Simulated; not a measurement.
# InCuO: from a guess to a relaxed structure

Aim: relax a trial structure of InCuO and see where it ends.

Computed with an electronic-structure code (DFT PBE, scalar-relativistic, plane waves, PAW, unless a step's input says otherwise).

## (1) The system as given

The structure is hexagonal, space group P-6m2 (No. 187). Conventional cell: a = 4.104 Å, b = 4.104 Å, c = 3.291 Å, α = 90.00°, β = 90.00°, γ = 120.00°. In (site symmetry -6m2) is surrounded by 3 Cu at 2.37 Å and 6 O at 2.88 Å. Around Cu (site symmetry -6m2) lie 3 In at 2.37 Å and 6 O at 2.88 Å. O (site symmetry -6m2) has 6 Cu at 2.88 Å and 6 In at 2.88 Å as nearest neighbours.

Coordinates:

```cif
data_structure
_symmetry_space_group_name_H-M 'P-6m2'
_symmetry_Int_Tables_number 187
_cell_length_a 4.1036
_cell_length_b 4.1036
_cell_length_c 3.2908
_cell_angle_alpha 90.000
_cell_angle_beta 90.000
_cell_angle_gamma 120.000
_cell_volume 47.99
loop_
_atom_site_label
_atom_site_type_symbol
_atom_site_symmetry_multiplicity
_atom_site_Wyckoff_symbol
_atom_site_fract_x
_atom_site_fract_y
_atom_site_fract_z
_atom_site_occupancy
In1 In 1 b 0.00000 0.00000 0.50000 1
Cu1 Cu 1 d 0.33333 0.66667 0.50000 1
O1 O 1 e 0.66667 0.33333 0.00000 1
```

A structure generator made this guess: species swapped into a database cell of HoAlGa (P-6m2, No. 187), with O on the Ho sites, In on the Al sites and Cu on the Ga sites. Its size is a rough estimate.

## (2) A first look at the guess

Contents of input.yaml:

```yaml
crystal:
  lattice:
    - [4.10355725, 0.0, 0.0]
    - [-2.05177863, 3.55378483, 0.0]
    - [0.0, 0.0, 3.29083131]
  atoms:
    - { symbol: In, position: [0.0, 0.0, 0.5] }
    - { symbol: Cu, position: [0.33333333, 0.66666667, 0.5], spin: 1.0 }
    - { symbol: O, position: [0.66666667, 0.33333333, 0.0] }
basis:
  ecutwfc: 420
kpoints:
  mp_grid: { grid: [6, 6, 6] }
hamiltonian:
  xc: pbe
scf:
  occupations: { method: gaussian, width: 0.1 }
  lower_state_search: "off"
output:
  forces: true
  stress: true
  eigenvalues: true
  populations: true
magnetization:
  spin_polarized: true
```

Command:

```bash
$ dft run input.yaml --threads 1 --pin off --max-ram 2560MiB --backend cpu --events-out ev --progress --plain --runs-dir out
```

The program printed (excerpt; [...] marks lines left out):

```text
Warning: RAYON_NUM_THREADS=1 ignored (pool sized by the plan → 1); use --threads N
[...]
Pseudopotentials: kind: paw
Pseudopotential: In, paw, valence charge 13, recommended cutoff 420 eV (normal), In.paw
Pseudopotential: Cu, paw, valence charge 19, recommended cutoff 420 eV (normal), Cu.paw
Pseudopotential: O, paw, valence charge 6, recommended cutoff 420 eV (normal), O.paw
Functional definition: PBE
[...]
Crystal: 3 atoms, lattice volume = 47.991 Å³
Basis set: ecut = 420 eV, 911 PW (Γ), exchange–correlation on 60×60×48 points (8 copies of the dense FFT grid, shifted against one another)
Bands: 24, of which v1, the nominal top of the filled ones, is band 19 counted from 1 (18 counted from 0)
Symmetry: 12 space group operations
Space group: P-6m2 (ITA 187), of the structure as read, at distance tolerance 3.6e-5 Å
Magnetic group: BNS 187.209 (UNI 1439), of the structure as read, at distance tolerance 3.6e-5 Å
k-points: 28 of 216 (time reversal used)
[...]
Starting moments: Σ|m| = 1 μB on 1 of 3 sites
[...]
SCF iter   1: F=—  HF=-12787.639266 eV  |F-HF|=—  |Δ(HF+E_count)|=         —  Δρ=9.45e-2 (↑9.43e-2 ↓9.45e-2)  dr2=1.07e1  dr2_m=1.79e0  M=0.090 μB ∫|m|=0.143 μB  β_m=0.30  ethr=3.10e-3  ⟨swp⟩=5.5  Hψ=5399  notcnv=0
[...]
spin=Collinear: Kerker preconditioning applied to the charge; magnetization (m = ρ↑ − ρ↓) channel mixes plain (no charge-response kernel on spin).
[...]
spin=Collinear: Resta preconditioning applied to the charge; magnetization (m = ρ↑ − ρ↓) channel mixes plain (no charge-response kernel on spin).
[...]
SCF iter  15: F=-12786.475055 eV  HF=-12786.475055 eV  |F-HF|=3.49e-10  |Δ(HF+E_count)|=   1.61e-9  Δρ=1.06e-6 (↑7.45e-7 ↓1.06e-6)  dr2=1.07e-9  dr2_m=1.36e-11  M=0.000 μB ∫|m|=0.000 μB  ethr=3.86e-11  ⟨swp⟩=2.0  Hψ=3807  notcnv=0
WARN: the starting moments were not kept: the SCF closed with an absolute magnetisation of 3.0e-6 μB, where they sum to 1 μB in size (1 site). That is at most 0.1 of that sum. Measured as dr2_m measures the in/out step, that magnetisation stands 3.2e-12 eV from none, at or under the [...]
SCF converged after 15 iterations
Magnetization: 0.0000 μB (19.0000 up, 19.0000 down)
Absolute magnetization: 0.0000 μB (∫|ρ↑−ρ↓|, with the PAW one-centre terms)
Spin contamination: 0.0000 ħ² per cell (⟨S²⟩ above its minimum at these occupations)
Per-site moments (μB) at R_I (Å): [(9.460150391715914e-9, 0.9772908274777738), (-3.423115023095869e-7, 0.9772908274777738), (-5.144301505733082e-7, 1.1898643396582356)]
Free energy (F): -12786.475055 eV
[...]
E sigma→0 (E₀):  -12786.474255 eV
Entropy (-TS):   -0.001601 eV (-0.534 meV/atom)
Fermi energy:    10.025496 eV
[...]
--- Forces (eV/Å), atoms counted from 1 ---
  atom   1  In    -0.00000000    -0.00000000     0.00000000
  atom   2  Cu     0.00000000     0.00000000     0.00000000
  atom   3  O      0.00000000     0.00000000     0.00000000
[...]
--- Stress (GPa, compression-positive) ---
        8.434435      -0.000000       0.000000
       -0.000000       8.434435       0.000000
        0.000000       0.000000      -3.939242
  P = ⅓ Tr σ = 4.3099 GPa (43.099 kbar)
--- Band table (eV; the first three rows and the last of 56) ---
[... band rows left out ...]
[...]
--- Löwdin populations: 3 sites ---
  site symbol       q [e]    m [muB]
     0     In     12.8109     0.0000
     1     Cu     18.4027     0.0000
     2      O      6.6605    -0.0000
  spilling = 0.003313 (of n_electrons = 38.000000)
```

It took 4.6 s on 1 thread of AMD EPYC 9R45 (Zen 5), shared host; peak memory 0.41 GiB.

Per atom:

```tsv
atom	Löwdin electrons
In1	12.81
Cu2	18.40
O3	6.66
```

Read-out: pressure 4.3 GPa, largest force 0.00 eV/Å, gap on this mesh none (metal). A guess like this is first relaxed loosely on the coarse mesh.

## (3) Rough relaxation on the coarse mesh

Edit input.yaml of step 2 so:

```diff
@@ -25 +25,6 @@
   spin_polarized: true
+relax:
+  adjacent_minimum: "off"
+  f_tol: 0.04
+  max_steps: 70
+  cell: { stress_tol: 0.4 }
```

Command:

```bash
$ dft run input.yaml --threads 1 --pin off --max-ram 2560MiB --backend cpu --events-out ev --progress --plain --runs-dir out
```

The program printed:

```text
Warning: RAYON_NUM_THREADS=1 ignored (pool sized by the plan → 1); use --threads N
Engine: dft, x86_64-unknown-linux-gnu
[... 5 set-up lines as earlier in the session ...]
  parameter kappa = 0.804
  parameter beta = 0.06672455060314922
  exchange = pbe_x(kappa = kappa, mu = beta*pi^2/3)
  correlation = pbe_c(beta = beta)
Crystal: 3 atoms, lattice volume = 47.991 Å³
Basis set: ecut = 420 eV, 911 PW (Γ), exchange–correlation on 60×60×48 points (8 copies of the dense FFT grid, shifted against one another)
Bands: 24, of which v1, the nominal top of the filled ones, is band 19 counted from 1 (18 counted from 0)
[... 2 set-up lines as earlier in the session ...]
Magnetic group: BNS 187.209 (UNI 1439), of the structure as read, at distance tolerance 3.6e-5 Å
k-points: 28 of 216 (time reversal used)
Non-local potential: In, projectors of the file, l = 0: 2, l = 1: 2, l = 2: 2, l = 3: 2
Non-local potential: Cu, projectors of the file, l = 0: 3, l = 1: 2, l = 2: 3, l = 3: 1
Non-local potential: O, projectors of the file, l = 0: 2, l = 1: 2, l = 2: 1
PAW form: soft (Blöchl's): semilocal exchange-correlation on the pseudo side does not see the compensation charge
PAW one-centre angular grid: In, 590 points (default); XC on 64 Gauss nodes
PAW one-centre angular grid: Cu, 590 points (default); XC on 64 Gauss nodes
PAW one-centre angular grid: O, 110 points (default); XC on 64 Gauss nodes
Initial density: superposition of atomic densities (chi_scale 0.1, normalization cell, long waves kept (reshape's long-wave potential 0.01 eV rms))
Starting moments: Σ|m| = 1 μB on 1 of 3 sites
Initial wavefunctions: pseudopotential atomic-orbital guess
Functional: x = pbe(κ = 0.804, μ = 0.2195149727645171), c = pbe(β = 0.06672455060314922)
SCF iter   1: F=—  HF=-12787.639263 eV  |F-HF|=—  |Δ(HF+E_count)|=         —  Δρ=9.45e-2 (↑9.43e-2 ↓9.45e-2)  dr2=1.07e1  dr2_m=1.79e0  M=0.090 μB ∫|m|=0.143 μB  β_m=0.30  ethr=3.10e-3  ⟨swp⟩=5.5  Hψ=5399  notcnv=0
preconditioner: auto → Kerker (q_TF=auto, 2.624 Å⁻¹)  [metal: Δε(μ)=0.067 eV  Ē_g=13.030 eV  σ=0.100 eV  W_gap=0.36  n_scr=20 (ndim 8)  ℏωp=29.4 eV  f_vac=0.000  D(μ)=1.99/eV (n_scr^D=20)]
spin=Collinear: Kerker preconditioning applied to the charge; magnetization (m = ρ↑ − ρ↓) channel mixes plain (no charge-response kernel on spin).
SCF iter   2: F=—  HF=-12786.370423 eV  |F-HF|=—  |Δ(HF+E_count)|=    1.27e0  Δρ=5.76e-2 (↑5.76e-2 ↓3.69e-2)  dr2=2.64e-1  dr2_m=9.21e-1  M=0.017 μB ∫|m|=0.142 μB  β_m=0.30  ethr=3.10e-3  ⟨swp⟩=2.2  Hψ=2889  notcnv=0  defer=39
preconditioner: auto → Resta (q_TF=auto, 2.624 Å⁻¹)  ε∞=6.2  [insulator: Δε(μ)=0.139 eV  Ē_g=12.859 eV  σ=0.100 eV  W_gap=0.61  n_scr=20 (ndim 8)  ℏωp=29.4 eV  f_vac=0.000  D(μ)=0.26/eV (n_scr^D=0)  ε∞_Penn≈6.2]
spin=Collinear: Resta preconditioning applied to the charge; magnetization (m = ρ↑ − ρ↓) channel mixes plain (no charge-response kernel on spin).
SCF iter   3: F=—  HF=-12786.413833 eV  |F-HF|=—  |Δ(HF+E_count)|=   4.34e-2  Δρ=3.58e-2 (↑3.58e-2 ↓3.41e-2)  dr2=7.51e-2  dr2_m=5.13e-1  M=0.011 μB ∫|m|=0.100 μB  β_m=0.30  ethr=6.95e-4  ⟨swp⟩=2.1  Hψ=2236  notcnv=0  defer=33
SCF iter   4: F=—  HF=-12786.443645 eV  |F-HF|=—  |Δ(HF+E_count)|=   2.98e-2  Δρ=2.89e-2 (↑2.89e-2 ↓2.20e-2)  dr2=4.02e-2  dr2_m=2.75e-1  M=0.008 μB ∫|m|=0.080 μB  β_m=0.30  ethr=1.98e-4  ⟨swp⟩=1.5  Hψ=1631  notcnv=0  defer=33
SCF iter   5: F=—  HF=-12786.456998 eV  |F-HF|=—  |Δ(HF+E_count)|=   1.34e-2  Δρ=1.89e-2 (↑1.89e-2 ↓1.82e-2)  dr2=2.53e-3  dr2_m=1.51e-1  M=0.006 μB ∫|m|=0.061 μB  β_m=0.30  ethr=1.06e-4  ⟨swp⟩=2.1  Hψ=2356  notcnv=0  defer=33
SCF iter   6: F=—  HF=-12786.465045 eV  |F-HF|=—  |Δ(HF+E_count)|=   8.05e-3  Δρ=1.44e-2 (↑1.31e-2 ↓1.44e-2)  dr2=5.86e-4  dr2_m=8.27e-2  M=0.004 μB ∫|m|=0.046 μB  β_m=0.30  ethr=6.66e-6  ⟨swp⟩=2.1  Hψ=2058  notcnv=0  defer=33
Mixer restart at iter 6: flushing history
spin-set hold released at iteration 6 (site moments contracting): the magnetisation degrees of freedom join the quasi-Newton model from the next iteration; the mixer history was flushed
SCF iter   7: F=—  HF=-12786.469510 eV  |F-HF|=—  |Δ(HF+E_count)|=   4.46e-3  Δρ=1.04e-2 (↑9.94e-3 ↓1.04e-2)  dr2=1.53e-4  dr2_m=4.54e-2  M=0.002 μB ∫|m|=0.036 μB  β_m=0.65  ethr=1.54e-6  ⟨swp⟩=1.6  Hψ=1604  notcnv=0  defer=32
SCF iter   8: F=—  HF=-12786.475966 eV  |F-HF|=—  |Δ(HF+E_count)|=   6.46e-3  Δρ=2.03e-3 (↑1.64e-3 ↓2.03e-3)  dr2=4.01e-3  dr2_m=2.51e-5  M=-0.001 μB ∫|m|=0.004 μB  β_m=0.46  ethr=4.04e-7  ⟨swp⟩=2.5  Hψ=2473  notcnv=0  defer=32
SCF iter   9: F=—  HF=-12786.474999 eV  |F-HF|=—  |Δ(HF+E_count)|=   9.67e-4  Δρ=2.91e-4 (↑2.91e-4 ↓1.52e-4)  dr2=2.50e-5  dr2_m=1.64e-5  M=-0.001 μB ∫|m|=0.004 μB  β_m=0.66  ethr=4.04e-7  ⟨swp⟩=2.2  Hψ=2595  notcnv=0  defer=32
SCF iter  10: F=—  HF=-12786.475049 eV  |F-HF|=—  |Δ(HF+E_count)|=   4.94e-5  Δρ=1.36e-4 (↑1.34e-4 ↓1.36e-4)  dr2=1.39e-5  dr2_m=3.94e-6  M=-0.000 μB ∫|m|=0.002 μB  β_m=0.81  ethr=6.59e-8  ⟨swp⟩=2.1  Hψ=2203  notcnv=0  defer=32
SCF iter  11: F=—  HF=-12786.475061 eV  |F-HF|=—  |Δ(HF+E_count)|=   1.28e-5  Δρ=1.74e-4 (↑1.74e-4 ↓1.40e-4)  dr2=4.84e-5  dr2_m=5.54e-7  M=-0.000 μB ∫|m|=0.001 μB  β_m=0.65  ethr=3.67e-8  ⟨swp⟩=2.0  Hψ=2160  notcnv=0  defer=32
SCF iter  12: F=—  HF=-12786.475055 eV  |F-HF|=—  |Δ(HF+E_count)|=   6.33e-6  Δρ=3.05e-5 (↑3.05e-5 ↓2.31e-5)  dr2=8.79e-7  dr2_m=2.77e-8  M=-0.000 μB ∫|m|=0.000 μB  β_m=0.75  ethr=3.67e-8  ⟨swp⟩=2.0  Hψ=2146  notcnv=0  defer=32
iter 13 did not close the SCF: its close was put off for a magnetic moment that had not settled (scf_convergence_deferred on its scf_iter line)
SCF iter  13: F=-12786.475055 eV  HF=-12786.475055 eV  |F-HF|=3.25e-9  |Δ(HF+E_count)|=   6.96e-8  Δρ=5.64e-6 (↑4.56e-6 ↓5.64e-6)  dr2=4.00e-8  dr2_m=1.48e-9  M=-0.000 μB ∫|m|=0.000 μB  β_m=0.87  ethr=2.63e-10  ⟨swp⟩=6.1  Hψ=5527  notcnv=0
iter 14 did not close the SCF: its close was put off for a magnetic moment that had not settled (scf_convergence_deferred on its scf_iter line)
SCF iter  14: F=-12786.475055 eV  HF=-12786.475055 eV  |F-HF|=1.07e-8  |Δ(HF+E_count)|=   1.21e-8  Δρ=3.28e-6 (↑2.71e-6 ↓3.28e-6)  dr2=1.47e-8  dr2_m=1.65e-10  M=-0.000 μB ∫|m|=0.000 μB  β_m=0.94  ethr=1.05e-10  ⟨swp⟩=1.9  Hψ=4137  notcnv=0
SCF iter  15: F=-12786.475055 eV  HF=-12786.475055 eV  |F-HF|=3.51e-10  |Δ(HF+E_count)|=   1.61e-9  Δρ=1.06e-6 (↑7.44e-7 ↓1.06e-6)  dr2=1.07e-9  dr2_m=1.37e-11  M=0.000 μB ∫|m|=0.000 μB  ethr=3.87e-11  ⟨swp⟩=2.0  Hψ=3809  notcnv=0
WARN: the starting moments were not kept: the SCF closed with an absolute magnetisation of 3.0e-6 μB, where they sum to 1 μB in size (1 site). That is at most 0.1 of that sum. Measured as dr2_m measures the in/out step, that magnetisation stands 3.2e-12 eV from none, at or under the dr2_threshold of 1.0e-7 eV: it is no larger than a step whose dr2_m would equal this threshold. The system may hold no moment; this SCF shows only that its start led to no more than that. To try another start: raise the starting moments (crystal.atoms[].spin, magnetization.per_species, magnetization.initial_magnetization, or on a non-collinear deck that types none of these the spinor_matrix: blocks that start its atoms; where the total moment is fixed, keep their sum and leave initial_magnetization as it is; typed ones take the place of any that the run laid by itself, positive ones on a crystal's lanthanoids without a Hubbard term where scf.initial_density.shell_occupations: [] is typed) or, if the notice of its spin-set hold's release reads "site moments contracting" or "site moments show no strong build", lengthen the hold (scf.mixing.spin_hold: { on: { confirm: 4 } }). Each may lead to a state that holds a moment. A second SCF, from the converged charge density, with the starting moments and any scf.initial_density.shell_occupations laid on it anew, would have followed, and was not run: the deck does not ask for one (magnetization.retry_lost_moments is false, the default). To let it run, set magnetization.retry_lost_moments: true and run the deck again, where that key's refused combinations let it; where memory then withholds it, that run's warning says so.
SCF 1 converged in 15 iterations: F = -12786.475055 eV  dr2 = 1.07e-9
relax step   1: F+E_penalty+E_count = -12786.47505506 eV  Δ(F+E_penalty+E_count) = +0.000e0 eV  max|allowed force component| = 8.018e-17 eV/Å  Δτ_max = 0.0000 Å  P = +4.310 GPa  Ω = 47.991 Å³  (15 SCF iters, dr2 threshold 1.00e-7 eV, accepted)
[... 20 lines left out ...]
relax step   2: F+E_penalty+E_count = -12786.58202101 eV  Δ(F+E_penalty+E_count) = -1.070e-1 eV  max|allowed force component| = 1.974e-16 eV/Å  Δτ_max = 0.0000 Å  P = +1.668 GPa  Ω = 47.823 Å³  energy of the carried Pulay correction = +7.640e-4 eV  (9 SCF iters, dr2 threshold 3.00e-7 eV, accepted)
[... 19 lines left out ...]
relax step   3: F+E_penalty+E_count = -12786.59022015 eV  Δ(F+E_penalty+E_count) = -8.199e-3 eV  max|allowed force component| = 2.899e-16 eV/Å  Δτ_max = 0.0000 Å  P = +0.069 GPa  Ω = 48.377 Å³  energy of the carried Pulay correction = -2.797e-4 eV  (10 SCF iters, dr2 threshold 3.00e-7 eV, accepted)
[... 12 lines left out ...]
relax step   4: F+E_penalty+E_count = -12786.59329976 eV  Δ(F+E_penalty+E_count) = -3.080e-3 eV  max|allowed force component| = 2.652e-16 eV/Å  Δτ_max = 0.0000 Å  P = +0.144 GPa  Ω = 48.377 Å³  stress off target by 3.31e-1 GPa  SCF on the basis re-selected at this cell (its energy is not comparable with the rows above)  (7 SCF iters)
basis re-selected at this cell: Δ(F+E_penalty+E_count) = -3.080e-3 eV, ΔP = +0.076 GPa vs the last step (what re-selecting the basis moved, of the pressure what is left beyond the Pulay correction that the steps carried, after the strain that the cell walked since its last selection, with what the two solves' SCF thresholds leave and, on support functions, any second-order correction that the steps lacked; it is no measure of the basis error at this ecutwfc). This SCF's stress stands 3.31e-1 GPa from its target on what of the cell is left free (relax.cell.stress_tol is 4.00e-1 GPa) and its largest allowed force component is 2.65e-16 eV/Å (relax.f_tol is 4.00e-2 eV/Å): within both
SCF converged after 7 iterations
Magnetization: 0.0000 μB (19.0000 up, 19.0000 down)
Absolute magnetization: 0.0000 μB (∫|ρ↑−ρ↓|, with the PAW one-centre terms)
Spin contamination: 0.0000 ħ² per cell (⟨S²⟩ above its minimum at these occupations)
Per-site moments (μB) at R_I (Å): [(-9.317930849702635e-9, 1.0096165637866732), (-4.816409616340656e-8, 1.0096165637866732), (1.1417115464262625e-6, 1.1959593630534178)]
Free energy (F): -12786.593300 eV
Harris-Foulkes:  -12786.593300 eV  (|F-HF|=3.55e-10)
Internal energy: -12786.589799 eV  (E = F + TS)
E sigma→0 (E₀):  -12786.591549 eV
Entropy (-TS):   -0.003501 eV (-1.167 meV/atom)
Fermi energy:    9.888876 eV
--- Per-component energies (eV) ---
  E_band       = -496.923258
  E_kinetic    = 710.939938
  E_local      = -6505.985261  (includes V_loc(G=0)·N_el)
  E_nonlocal   = 815.673630
  E_hartree    = 2795.147508
  E_xc         = -375.962049
  E_vxc        = -305.053908  (∫ρ·V_xc dr)
  E_paw        = -5981.346756  (= ΣΔE_a)
  E_vpaw       = -802.795707  (= ΣTr[D̂ρ^β])
  E_aug_tail   = 0.002571  (compensation charges beyond the density's cutoff)
  E_ewald      = -4245.059382
  E_smearing   = -0.003501  (= −TS)
  E_closure    = 0.000000  (closes the sum)
  Σ components = -12786.593300   (vs F -12786.593300, Δ=0.00e0)
--- Forces (eV/Å), atoms counted from 1 ---
  atom   1  In    -0.00000000    -0.00000000     0.00000000
  atom   2  Cu     0.00000000     0.00000000     0.00000000
  atom   3  O      0.00000000     0.00000000     0.00000000
  max |Σ_I F_I| component: 1.85e-17 eV/Å
--- Stress (GPa, compression-positive) ---
        0.331248       0.000000       0.000000
       -0.000000       0.331248       0.000000
        0.000000       0.000000      -0.228996
  P = ⅓ Tr σ = 0.1445 GPa (1.445 kbar)
--- Band table (eV; the first three rows and the last of 56) ---
  k-point 0 ↑: bands = ["-102.5250", "-60.0119", "-60.0119", "-59.7664", "-6.8366", "-4.9132", "-4.6265", "-4.6265", "-4.4260", "-4.4260", "2.9856", "6.2385", "6.2385", "7.0046", "7.5202", "7.5202", "8.1603", "8.1603", "8.8617", "12.7478", "12.7478", "14.4874", "18.4082", "19.6285"]
  k-point 1 ↑: bands = ["-102.5249", "-60.0118", "-60.0118", "-59.7675", "-6.7466", "-4.7946", "-4.6173", "-4.6173", "-4.4791", "-4.4791", "3.1728", "6.3626", "6.3626", "7.1427", "7.3563", "7.3563", "8.2382", "8.2382", "8.6068", "13.2191", "13.2191", "14.6713", "15.4567", "19.4875"]
  k-point 2 ↑: bands = ["-102.5248", "-60.0117", "-60.0117", "-59.7697", "-6.5574", "-4.5987", "-4.5987", "-4.5828", "-4.5828", "-4.5606", "3.5992", "6.6290", "6.6290", "7.0965", "7.0965", "7.5544", "8.3195", "8.3263", "8.3263", "11.8858", "14.4073", "14.4073", "15.6282", "19.1347"]
  k-point 27 ↓: bands = ["-102.5248", "-60.0118", "-60.0116", "-59.7708", "-6.4921", "-4.6594", "-4.6032", "-4.5915", "-4.5043", "-4.3863", "5.8273", "6.1241", "6.4077", "7.2202", "7.2447", "7.3663", "7.3981", "8.2862", "8.5432", "9.7530", "11.9626", "13.5901", "13.9171", "19.4434"]
--- Relaxed structure (3 steps of the walk, 3 accepted, 1 SCFs on fresh bases) ---
  F+E_penalty+E_count = -12786.59329976 eV   max|allowed force component| = 2.652e-16 eV/Å   (the final SCF, on the basis selected at the relaxed cell)
  cell:  # Å, volume = 48.3771 Å³
    - [4.239290144585752, 2.9822361186917708e-9, 0.0]
    - [-2.119645074875568, 3.671332957733149, 0.0]
    - [0.0, 0.0, 3.108303066402587]
  atoms:
    - { symbol: In, position: [-3.879718730199004e-34, -1.2765643395521646e-33, 0.49999999999999994] }
    - { symbol: Cu, position: [0.3333333333333333, 0.6666666666666665, 0.49999999999999994] }
    - { symbol: O, position: [0.6666666666666667, 0.3333333333333333, 0.0] }
--- Löwdin populations: 3 sites ---
  site symbol       q [e]    m [muB]
     0     In     12.8406    -0.0000
     1     Cu     18.3826    -0.0000
     2      O      6.6481     0.0000
  spilling = 0.003384 (of n_electrons = 38.000000)
```

Wall time 14 s (1 thread of AMD EPYC 9R45 (Zen 5), shared host); peak memory 0.42 GiB.

The steps of the relaxation:

```csv
step,energy from step 1 (eV/cell),largest force component (eV/Å),pressure (GPa),volume (Å³)
1,0.0000,0.0000,4.31,47.99
2,-0.1070,0.0000,1.67,47.82
3,-0.1152,0.0000,0.07,48.38
4,-0.1182,0.0000,0.14,48.38
```

Step 1 is the start. Step 4 repeats the geometry before it on a plane-wave basis chosen anew for that cell, so its energy need not be comparable with the rows above.

|  | before | after | change |
| --- | --- | --- | --- |
| a (Å) | 4.104 | 4.239 | +3.3 % |
| b (Å) | 4.104 | 4.239 | +3.3 % |
| c (Å) | 3.291 | 3.108 | -5.5 % |
| volume (Å³/atom) | 16.00 | 16.13 | +0.8 % |
| shortest distance (Å) | 2.369 | 2.448 | +3.3 % |
| space group (0.01 Å) | P-6m2 | P-6m2 | same |

Forces and stress were held to the start's 12 operations: a distortion of lower symmetry was not tested.

Site by site:

```tsv
atom	Löwdin electrons
In1	12.84
Cu2	18.38
O3	6.65
```

[end of part 1 of 2]
